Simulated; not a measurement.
**SnH2 (triplet): inputs that go wrong at scale of all distances = 1.309**

3 inputs are run for SnH2 (triplet) as typed; the log has to tell whether the result can be used and what must change.

Program: an electronic-structure code, Gaussian basis. Level of theory: the settings change from run to run. These are calculated values, not measurements.

15 further runs of the same task are left out: 7 that didn't finish, 8 set aside as unsound or not needed.

**1. The geometry**

The geometry derives from a PBE0/def2-TZVP stationary point (not a proven minimum). All distances are scaled together. No spin-orbit coupling is included. Elements past krypton take def2 core potentials.

3 atoms, charge 0, spin multiplicity 3.

Atoms are counted from 1 here; the program's logs count them from 0.

No contacts short enough for the rule that draws bonds.

**2. Input 1**

in.yaml reads:

```yaml
crystal:
  periodic: [false, false, false]
  atoms:
    - {symbol: Sn, position_ang: [0.000000, -0.018838, 0.000000]}
    - {symbol: H, position_ang: [0.000000, 1.109316, -1.940924]}
    - {symbol: H, position_ang: [0.000000, 1.109316, 1.940924]}
basis:
  gaussian: {orbitals: def2-SVP}
magnetization: {spin_polarized: false, initial_magnetization: 2}
correlation: {method: sc_nevpt2, electrons: outside_noble_gas, active_space: {window: {electrons: 6, orbitals: 4}}}
scf: {lower_state_search: light}
output: {forces: true}
```

The run is started by

```bash
$ dft run in.yaml --threads 1 --pin off --events-out ev --progress --plain --max-ram 2393MiB
```

Log:

```text
Functional definition: HF
  name "HF"
  cite "Fock, Z. Phys. 61, 126 (1930) doi:10.1007/BF01340294"
  parent pbe
  exchange = exact_x
  correlation = 0
444 factors; integrals over basis functions are off by at most 5.6e-4 eV
mean field evaluation 1: about -5832.8118 eV, gradient 5.2e0 eV
mean field evaluation 2: about -5832.8358 eV, gradient 5.2e0 eV
mean field evaluation 4: about -5833.1772 eV, gradient 8.9e-1 eV
mean field evaluation 8: about -5833.2008 eV, gradient 2.0e-1 eV
mean field evaluation 16: about -5833.1117 eV, gradient 1.8e0 eV
mean field -5833.20388059 eV, -214.3662887240 hartree, gradient 1.1e-6 eV, S^2 2.000000; 2 other end points of the search recorded, 0 dependent functions left out
reference -5833.20388059 eV, -214.3662887240 hartree; 13, 11 occupied and 23, 25 virtual orbitals, 444 factors
state -5833.20388059 eV, -214.3662887240 hartree
state -5833.20388059 eV, -214.3662887240 hartree; corrected -5835.01114060 eV, -214.4327043045 hartree
the calculation of the forces begins
Error: an active orbital is full or empty, and SC-NEVPT2 has no forces then: leave it out of the active space
```

It took 0.51 s on 1 thread of Arm Neoverse V2, shared host.

**Diagnosis.** The run stopped with an error. It says: «an active orbital is full or empty, and SC-NEVPT2 has no forces then: leave it out of the active space». Cure: drop the forces, or choose an active space whose orbitals are all partly filled.

**3. Input 2**

in.yaml reads:

```yaml
crystal:
  periodic: [false, false, false]
  atoms:
    - {symbol: Sn, position_ang: [0.000000, -0.018838, 0.000000]}
    - {symbol: H, position_ang: [0.000000, 1.109316, -1.940924]}
    - {symbol: H, position_ang: [0.000000, 1.109316, 1.940924]}
basis:
  gaussian: {orbitals: def2-mTZVP}
magnetization: {spin_polarized: false, initial_magnetization: 2}
correlation: {method: fic_mrcisd_q, electrons: all}
```

Launched as before.

Log:

```text
Error: this correlation method needs an active space: name one as the reference
```

It took 0.03 s on 1 thread of Arm Neoverse V2, shared host.

What is wrong: The run was refused. This method needs an active space and has none. Fix: add an active_space block.

**4. Input 3**

in.yaml reads:

```yaml
crystal:
  periodic: [false, false, false]
  atoms:
    - {symbol: Sn, position_ang: [0.000000, -0.018838, 0.000000]}
    - {symbol: H, position_ang: [0.000000, 1.109316, -1.940924]}
    - {symbol: H, position_ang: [0.000000, 1.109316, 1.940924]}
basis:
  gaussian: {orbitals: def2-SVP, point_charges: [{charge: -1.00, position_ang: [2.821, -0.983, 0.659]}]}
magnetization: {spin_polarized: false, initial_magnetization: 2}
correlation: {active_space: {window: {electrons: 4, orbitals: 4}, states: [{multiplicity: 3, irrep: T2g, weights: [1]}]}}
```

Same command.

Log:

```text
Functional definition: HF
  name "HF"
  cite "Fock, Z. Phys. 61, 126 (1930) doi:10.1007/BF01340294"
  parent pbe
  exchange = exact_x
  correlation = 0
754 factors; integrals over basis functions are off by at most 1.2e-7 eV
mean field evaluation 1: about -5833.2186 eV, gradient 6.1e0 eV
mean field evaluation 2: about -5833.2513 eV, gradient 6.1e0 eV
mean field evaluation 4: about -5833.6710 eV, gradient 9.3e-1 eV
mean field evaluation 8: about -5833.7047 eV, gradient 2.4e-1 eV
mean field evaluation 16: about -5832.2198 eV, gradient 6.5e0 eV
mean field evaluation 32: about -5833.6765 eV, gradient 1.6e0 eV
mean field evaluation 64: about -5833.6033 eV, gradient 1.3e-1 eV
mean field -5833.70995778 eV, -214.3848867179 hartree, gradient 5.6e-6 eV, S^2 2.000000; 6 other end points of the search recorded, 0 dependent functions left out
reference -5833.70995778 eV, -214.3848867179 hartree; 13, 11 occupied and 23, 25 virtual orbitals, 754 factors
Error: the irrep T2g is not accepted for these orbitals, which take A, or 1 to 1
```

It took 0.63 s on 1 thread of Arm Neoverse V2, shared host.

Diagnosis: The run stopped with an error. The symmetry label isn't in the molecule's group. To mend it, name an irrep that the log lists.

**5. Summary**

```
input                      level                ended                                                                                                   cause    time
    1       NEVPT2(6,4)/def2-SVP  stopped by an error  an active orbital is full or empty, and SC-NEVPT2 has no forces then: leave it out of the active space  0.51 s
    2  'fic_mrcisd_q'/def2-mTZVP              refused                                                          this method needs an active space and has none  0.03 s
    3       CASSCF(4,4)/def2-SVP  stopped by an error                                                        the symmetry label isn't in the molecule's group  0.63 s
```

2 stopped by an error, 1 refused.
